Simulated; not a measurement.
# C2H6NSi radical: a spread of methods and bases, part 2 of 2

Gaussian basis; the settings change from run to run.

## 7. B97/aug-cc-pVTZ

Options: restricted open-shell orbitals, high accuracy.

in.yaml reads:

```yaml
crystal:
  periodic: [false, false, false]
  atoms:
    - {symbol: C, position_ang: [-0.563967, 2.073834, -0.154169]}
    - {symbol: C, position_ang: [-0.022912, 0.835520, 0.201041]}
    - {symbol: N, position_ang: [-0.295164, -0.245391, -0.467522]}
    - {symbol: Si, position_ang: [0.340754, -1.812300, -0.082350]}
    - {symbol: H, position_ang: [-1.227709, 2.139364, -1.007633]}
    - {symbol: H, position_ang: [-0.332049, 2.969779, 0.408035]}
    - {symbol: H, position_ang: [0.645352, 0.821291, 1.075266]}
    - {symbol: H, position_ang: [1.095197, -2.311120, -1.260699]}
    - {symbol: H, position_ang: [-0.800463, -2.725649, 0.182163]}
    - {symbol: H, position_ang: [1.243959, -1.796628, 1.108868]}
basis:
  gaussian: {orbitals: aug-cc-pVTZ}
magnetization: {spin_polarized: false, initial_magnetization: 1}
hamiltonian: {xc: {name: B97}}
accuracy: high
output: {forces: true}
```

Launch:

```bash
$ dft run in.yaml --threads 4 --pin off --events-out ev --progress --plain --max-ram 10444MiB
```

Log (excerpt; [...] marks lines left out):

```text
Functional definition: B97
  name "B97"
  cite "Becke, J. Chem. Phys. 107, 8554 (1997) doi:10.1063/1.475007"
[...]
      + integral(e_c_pw_opposite_spin*poly(b97_u_opposite, cos0, cos1, cos2))
4977 factors; integrals over basis functions are off by at most 3.3e-9 eV
[...]
mean field -11537.07648605 eV, -423.9797407512 hartree, gradient 2.7e-8 eV, S^2 0.750000; 0 other end points of the search recorded, 0 dependent functions left out
[...]
reference -11537.07649240 eV, -423.9797409843 hartree; 20, 19 occupied and 306, 307 virtual orbitals, 4977 factors
Total energy: -11537.07649240 eV, -423.9797409843 hartree
Atom 0 at    -0.563967     2.073834    -0.154169 Å, force    -0.094001     0.230134    -0.057257 eV/Å
Atom 1 at    -0.022912     0.835520     0.201041 Å, force     0.105608    -0.013192     0.134835 eV/Å
Atom 2 at    -0.295164    -0.245391    -0.467522 Å, force    -0.127852     0.054073    -0.152770 eV/Å
Atom 3 at     0.340754    -1.812300    -0.082350 Å, force     0.081788    -0.234351     0.041041 eV/Å
Atom 4 at    -1.227709     2.139364    -1.007633 Å, force    -0.004562     0.022096     0.000273 eV/Å
Atom 5 at    -0.332049     2.969779     0.408035 Å, force    -0.001799     0.009204     0.000398 eV/Å
Atom 6 at     0.645352     0.821291     1.075266 Å, force     0.015269     0.011101     0.023140 eV/Å
Atom 7 at     1.095197    -2.311120    -1.260699 Å, force     0.020952    -0.029424    -0.026366 eV/Å
Atom 8 at    -0.800463    -2.725649     0.182163 Å, force    -0.021357    -0.038810     0.005876 eV/Å
Atom 9 at     1.243959    -1.796628     1.108868 Å, force     0.025952    -0.010831     0.030829 eV/Å
Dipole moment:     0.071920     0.319701     0.186356 e Å
```

Wall time 48 s (4 threads of Intel Xeon Platinum 8488C, shared host); peak memory 4.1 GiB.

Largest force 0.255 eV/Å, dipole 1.81 D.

## 8. revPBE0/aug-pcseg-2

Set apart from the defaults: coordinates scaled by 1.25, density fitting with def2-universal-jkfit, high accuracy.

in.yaml reads:

```yaml
crystal:
  periodic: [false, false, false]
  atoms:
    - {symbol: C, position_ang: [-0.704959, 2.592293, -0.192711]}
    - {symbol: C, position_ang: [-0.028640, 1.044400, 0.251302]}
    - {symbol: N, position_ang: [-0.368955, -0.306739, -0.584403]}
    - {symbol: Si, position_ang: [0.425943, -2.265375, -0.102938]}
    - {symbol: H, position_ang: [-1.534636, 2.674205, -1.259542]}
    - {symbol: H, position_ang: [-0.415061, 3.712224, 0.510044]}
    - {symbol: H, position_ang: [0.806690, 1.026614, 1.344082]}
    - {symbol: H, position_ang: [1.368996, -2.888900, -1.575874]}
    - {symbol: H, position_ang: [-1.000579, -3.407062, 0.227703]}
    - {symbol: H, position_ang: [1.554949, -2.245785, 1.386085]}
basis:
  gaussian: {orbitals: aug-pcseg-2, fitting: {mean_field: def2-universal-jkfit}}
magnetization: {spin_polarized: true, initial_magnetization: 1}
hamiltonian: {xc: {name: revPBE0}}
accuracy: high
output: {forces: true}
```

The command is unchanged.

Log (excerpt; [...] marks lines left out):

```text
Functional definition: revPBE0
  name "revPBE0"
  cite "Zhang & Yang, Phys. Rev. Lett. 80, 890 (1998) doi:10.1103/PhysRevLett.80.890"
  cite "Adamo & Barone, J. Chem. Phys. 110, 6158 (1999) doi:10.1063/1.478522"
  cite "Perdew, Burke & Ernzerhof, Phys. Rev. Lett. 77, 3865 (1996) doi:10.1103/PhysRevLett.77.3865"
[...]
463 factors; integrals over basis functions are off by at most 1.4e0 eV
[...]
mean field -11527.13693018 eV, -423.6144688100 hartree, gradient 9.9e-8 eV, S^2 0.987336; 0 other end points of the search recorded, 0 dependent functions left out
[...]
reference -11527.13693942 eV, -423.6144691496 hartree; 20, 19 occupied and 306, 307 virtual orbitals, 463 factors
Total energy: -11527.13693942 eV, -423.6144691496 hartree
Atom 0 at    -0.704959     2.592293    -0.192711 Å, force     0.353277    -1.593869     0.006104 eV/Å
Atom 1 at    -0.028640     1.044400     0.251302 Å, force    -0.506772    -0.996420    -0.953066 eV/Å
Atom 2 at    -0.368955    -0.306739    -0.584403 Å, force     1.911754     3.371584     3.481481 eV/Å
Atom 3 at     0.425943    -2.265375    -0.102938 Å, force     0.165816     0.400033     0.333927 eV/Å
Atom 4 at    -1.534636     2.674205    -1.259542 Å, force     2.936672    -0.382786     3.749357 eV/Å
Atom 5 at    -0.415061     3.712224     0.510044 Å, force    -0.903579    -4.063723    -2.354992 eV/Å
Atom 6 at     0.806690     1.026614     1.344082 Å, force    -2.813470     0.127789    -3.661144 eV/Å
Atom 7 at     1.368996    -2.888900    -1.575874 Å, force    -1.654798     1.156511     2.461350 eV/Å
Atom 8 at    -1.000579    -3.407062     0.227703 Å, force     2.371139     2.036738    -0.602960 eV/Å
Atom 9 at     1.554949    -2.245785     1.386085 Å, force    -1.860038    -0.055857    -2.460058 eV/Å
Dipole moment:     0.099615     0.185176     0.184058 e Å
```

Wall time 8.5 s (4 threads of Intel Xeon Platinum 8488C, shared host); peak memory 0.68 GiB.

Largest force 5.210 eV/Å, dipole 1.34 D, ⟨S²⟩ 0.987. The spin excess of 0.24 shows a contaminated determinant.

## 9. revPBE/def2-mTZVPP

Options: restricted open-shell orbitals, coordinates scaled by 1.05, a point charge of 2.00 e beside it.

in.yaml reads:

```yaml
crystal:
  periodic: [false, false, false]
  atoms:
    - {symbol: C, position_ang: [-0.592165, 2.177526, -0.161877]}
    - {symbol: C, position_ang: [-0.024058, 0.877296, 0.211093]}
    - {symbol: N, position_ang: [-0.309922, -0.257661, -0.490899]}
    - {symbol: Si, position_ang: [0.357792, -1.902915, -0.086468]}
    - {symbol: H, position_ang: [-1.289094, 2.246332, -1.058015]}
    - {symbol: H, position_ang: [-0.348651, 3.118268, 0.428437]}
    - {symbol: H, position_ang: [0.677620, 0.862355, 1.129029]}
    - {symbol: H, position_ang: [1.149957, -2.426676, -1.323734]}
    - {symbol: H, position_ang: [-0.840487, -2.861932, 0.191271]}
    - {symbol: H, position_ang: [1.306157, -1.886459, 1.164311]}
basis:
  gaussian: {orbitals: def2-mTZVPP, point_charges: [{charge: 2.00, position_ang: [4.444, -0.298, -0.379]}]}
magnetization: {spin_polarized: false, initial_magnetization: 1}
hamiltonian: {xc: {name: revPBE}}
output: {forces: true}
```

Launched as before.

Log (excerpt; [...] marks lines left out):

```text
Functional definition: revPBE
  name "revPBE"
  cite "Zhang & Yang, Phys. Rev. Lett. 80, 890 (1998) doi:10.1103/PhysRevLett.80.890"
  cite "Perdew, Burke & Ernzerhof, Phys. Rev. Lett. 77, 3865 (1996) doi:10.1103/PhysRevLett.77.3865"
[...]
1114 factors; their error is unknown
[...]
mean field -11536.48906605 eV, -423.9581534642 hartree, gradient 3.6e-5 eV, S^2 0.750000; 1 other end points of the search recorded, 0 dependent functions left out
[...]
reference -11536.48912040 eV, -423.9581554614 hartree; 20, 19 occupied and 99, 100 virtual orbitals, 1114 factors
Total energy: -11536.48912040 eV, -423.9581554614 hartree
Atom 0 at    -0.592165     2.177526    -0.161877 Å, force     0.264876    -0.676620     0.053919 eV/Å
Atom 1 at    -0.024058     0.877296     0.211093 Å, force    -0.306472    -0.230784    -0.719115 eV/Å
Atom 2 at    -0.309922    -0.257661    -0.490899 Å, force     1.201716     0.876355     1.186068 eV/Å
Atom 3 at     0.357792    -1.902915    -0.086468 Å, force    -0.996420     0.345670    -0.006565 eV/Å
Atom 4 at    -1.289094     2.246332    -1.058015 Å, force     0.797628    -0.100078     1.114990 eV/Å
Atom 5 at    -0.348651     3.118268     0.428437 Å, force    -0.318946    -1.161312    -0.661900 eV/Å
Atom 6 at     0.677620     0.862355     1.129029 Å, force    -0.829272     0.075055    -0.818432 eV/Å
Atom 7 at     1.149957    -2.426676    -1.323734 Å, force    -0.204825     0.387133     0.666544 eV/Å
Atom 8 at    -0.840487    -2.861932     0.191271 Å, force     0.946115     0.592511    -0.177725 eV/Å
Atom 9 at     1.306157    -1.886459     1.164311 Å, force    -0.131054     0.054648    -0.636090 eV/Å
Dipole moment:    -0.538393     0.391743     0.193143 e Å
```

Wall time 1.4 s (4 threads of Intel Xeon Platinum 8488C, shared host).

Largest force 1.902 eV/Å, dipole 3.33 D.

## 10. HF/6-31G*

This run has relativity set to none.

in.yaml reads:

```yaml
crystal:
  periodic: [false, false, false]
  atoms:
    - {symbol: C, position_ang: [-0.563967, 2.073834, -0.154169]}
    - {symbol: C, position_ang: [-0.022912, 0.835520, 0.201041]}
    - {symbol: N, position_ang: [-0.295164, -0.245391, -0.467522]}
    - {symbol: Si, position_ang: [0.340754, -1.812300, -0.082350]}
    - {symbol: H, position_ang: [-1.227709, 2.139364, -1.007633]}
    - {symbol: H, position_ang: [-0.332049, 2.969779, 0.408035]}
    - {symbol: H, position_ang: [0.645352, 0.821291, 1.075266]}
    - {symbol: H, position_ang: [1.095197, -2.311120, -1.260699]}
    - {symbol: H, position_ang: [-0.800463, -2.725649, 0.182163]}
    - {symbol: H, position_ang: [1.243959, -1.796628, 1.108868]}
basis:
  gaussian: {orbitals: "6-31G*"}
magnetization: {spin_polarized: true, initial_magnetization: 1}
hamiltonian: {xc: {name: HF}, pseudopotentials: {relativity: none}}
output: {forces: true}
```

Launched as before.

Log (excerpt; [...] marks lines left out):

```text
Functional definition: HF
  name "HF"
  cite "Fock, Z. Phys. 61, 126 (1930) doi:10.1007/BF01340294"
  parent pbe
[...]
782 factors; integrals over basis functions are off by at most 7.8e-4 eV
[...]
mean field -11498.41578593 eV, -422.5589862267 hartree, gradient 6.8e-5 eV, S^2 0.940375; 0 other end points of the search recorded, 0 dependent functions left out
[...]
reference -11498.41578593 eV, -422.5589862267 hartree; 20, 19 occupied and 56, 57 virtual orbitals, 782 factors
Total energy: -11498.41578593 eV, -422.5589862267 hartree
Atom 0 at    -0.563967     2.073834    -0.154169 Å, force    -0.269377     0.536775    -0.199637 eV/Å
Atom 1 at    -0.022912     0.835520     0.201041 Å, force     0.472539     0.197409     0.677619 eV/Å
Atom 2 at    -0.295164    -0.245391    -0.467522 Å, force    -0.111994    -0.135710    -0.186568 eV/Å
Atom 3 at     0.340754    -1.812300    -0.082350 Å, force     0.122811    -0.596063    -0.008782 eV/Å
Atom 4 at    -1.227709     2.139364    -1.007633 Å, force     0.219180     0.030180     0.296631 eV/Å
Atom 5 at    -0.332049     2.969779     0.408035 Å, force    -0.092039    -0.261341    -0.195897 eV/Å
Atom 6 at     0.645352     0.821291     1.075266 Å, force    -0.283502    -0.023707    -0.379558 eV/Å
Atom 7 at     1.095197    -2.311120    -1.260699 Å, force    -0.098453     0.080192     0.219062 eV/Å
Atom 8 at    -0.800463    -2.725649     0.182163 Å, force     0.206181     0.146642    -0.012776 eV/Å
Atom 9 at     1.243959    -1.796628     1.108868 Å, force    -0.165347     0.025624    -0.210094 eV/Å
Dipole moment:     0.117628     0.232945     0.221463 e Å
```

It took 0.5 s on 4 threads of Intel Xeon Platinum 8488C, shared host.

Largest force 0.849 eV/Å, dipole 1.64 D, ⟨S²⟩ 0.940. The spin excess of 0.19 shows a contaminated determinant.

## 11. All runs side by side

```
              level  charge  multiplicity               geometry  functions  energy (eV)     time
wB97X-V/aug-pcseg-2       1             1  relaxed, point charge        326   -11526.869  5.7 min
         HF/pcseg-2       0             2                 scaled        208   -11498.466    1.6 s
    RPBE/cc-pVTZ-DK       0             2                 scaled        208   -11549.645      2 s
      BHLYP/cc-pVTZ       0             2                 shaken        208   -11537.160    2.4 s
    B3LYP5/def2-SVP       0             2  relaxed, point charge         90   -11529.378    1.2 s
    B97/aug-cc-pVTZ       0             2                relaxed        326   -11537.076     48 s
revPBE0/aug-pcseg-2       0             2                 scaled        326   -11527.137    8.5 s
 revPBE/def2-mTZVPP       0             2   scaled, point charge        119   -11536.489    1.4 s
          HF/6-31G*       0             2                relaxed         76   -11498.416    0.5 s
```

## 12. Summary of results

This closing draws on all 2 parts.

| quantity | value |
| --- | --- |
| runs | 9 |
| quickest | HF/6-31G*, 0.5 s |
| slowest | wB97X-V/aug-pcseg-2, 5.7 min |
| spread of total energies, same state and geometry | 38.7 eV |
| dipole, same state and geometry | 1.64 to 1.81 D |

**Reading.** Run time spans a factor of 686, from HF/6-31G* to wB97X-V/aug-pcseg-2. The jobs differ in tasks and options as well as level. Total energies at one charge and spin differ by 39 eV between levels, so only differences within one level mean anything. At the PBE0-D4/def2-TZVP geometry and in the same state, runs without warnings or point charges leave forces up to 0.85 eV/Å (HF/6-31G*), against 5.2 eV/Å where the atoms were moved.
